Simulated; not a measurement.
This script drives the DFT code, driven from Python.

Script `run_hybrid.py`:
```python
"""Exact exchange and the gap of AgCl."""

import dft as az
import numpy as np
import pandas as pd


def count_gap(report):
    # lowest empty less highest filled band, counting bands; zero where they overlap
    return max(report.get("gap_by_band_count_ev") or 0.0, 0.0)

xtal = (
    az.Lattice.from_parameters(3.337, 9.907, 4.095, alpha=90, beta=90, gamma=90)
    .space_group(63, hermann_mauguin="Cmcm")
    .atom("Ag", (0.5, 0.898, 0.25))
    .atom("Cl", (0.5, 0.64, 0.25))
    .primitive()
)

job = (
    xtal.calculation()
    .kpoints(mesh=(4, 4, 4))
    .basis(17 * az.Ha)
    .occupations("fixed", width=0.1)
    .band_table()
)
rows = []
for value in ["pbesol", "b3lyp", "r2scan"]:
    rep = job.functional(value).run().report
    width = rep["fermi_energy_ev"] - min(e for e in rep["eigenvalues_ev"][0] if e > rep["fermi_energy_ev"] - 10)
    rows.append((value, count_gap(rep), width, rep.get("hybrid", {}).get("n_outer", 0), rep["n_iterations"]))
print(pd.DataFrame(rows, columns=["functional", "gap by band count eV", "E_F less lowest level within 10 eV (first k)", "exchange loops", "iterations"]).round(4).to_string(index=False))
```

It is started by `python run_hybrid.py`. Estimate its wall time and peak memory on 1 thread of Arm Neoverse N1, with other jobs on the host.

It took about 80 s, with a peak of 1.7 GiB, for 3 runs of the engine.

```console
$ python run_hybrid.py
DeckWarning: scf.occupations.width is set but nothing reads it: it is the width of a smearing, and this deck's scf.occupations.method fills the bands without one; leave width out of the next deck (a [...]
DeckWarning: basis.ecutwfc = 462.593566181796 eV is below the records' recommended 500 eV, and the density's cutoff is lower with it unless basis.ecutrho_ratio is high enough to keep the records' density cutoff: compare with a run at a higher cutoff
functional  gap by band count eV  E_F less lowest level within 10 eV (first k)  exchange loops  iterations
    pbesol                0.5263                                        5.8589               0           6
     b3lyp                2.4813                                        5.9343               2          13
    r2scan                1.3133                                        5.8810               0           6
```
(Warnings from the package without file and line, shortened.)

Notes:
- With fixed filling the reported Fermi level is the top filled level among the k-points of the SCF.
- The starting cell is as deposited in a crystallographic database; the results hold for this polymorph, which needn't be the stable one.
- Levels are Kohn-Sham eigenvalues on this mesh, without spin-orbit coupling.
- Gaps are read on a coarse mesh, so the true band edges can lie between its points. Spin-orbit coupling is left out, which matters for heavy elements.
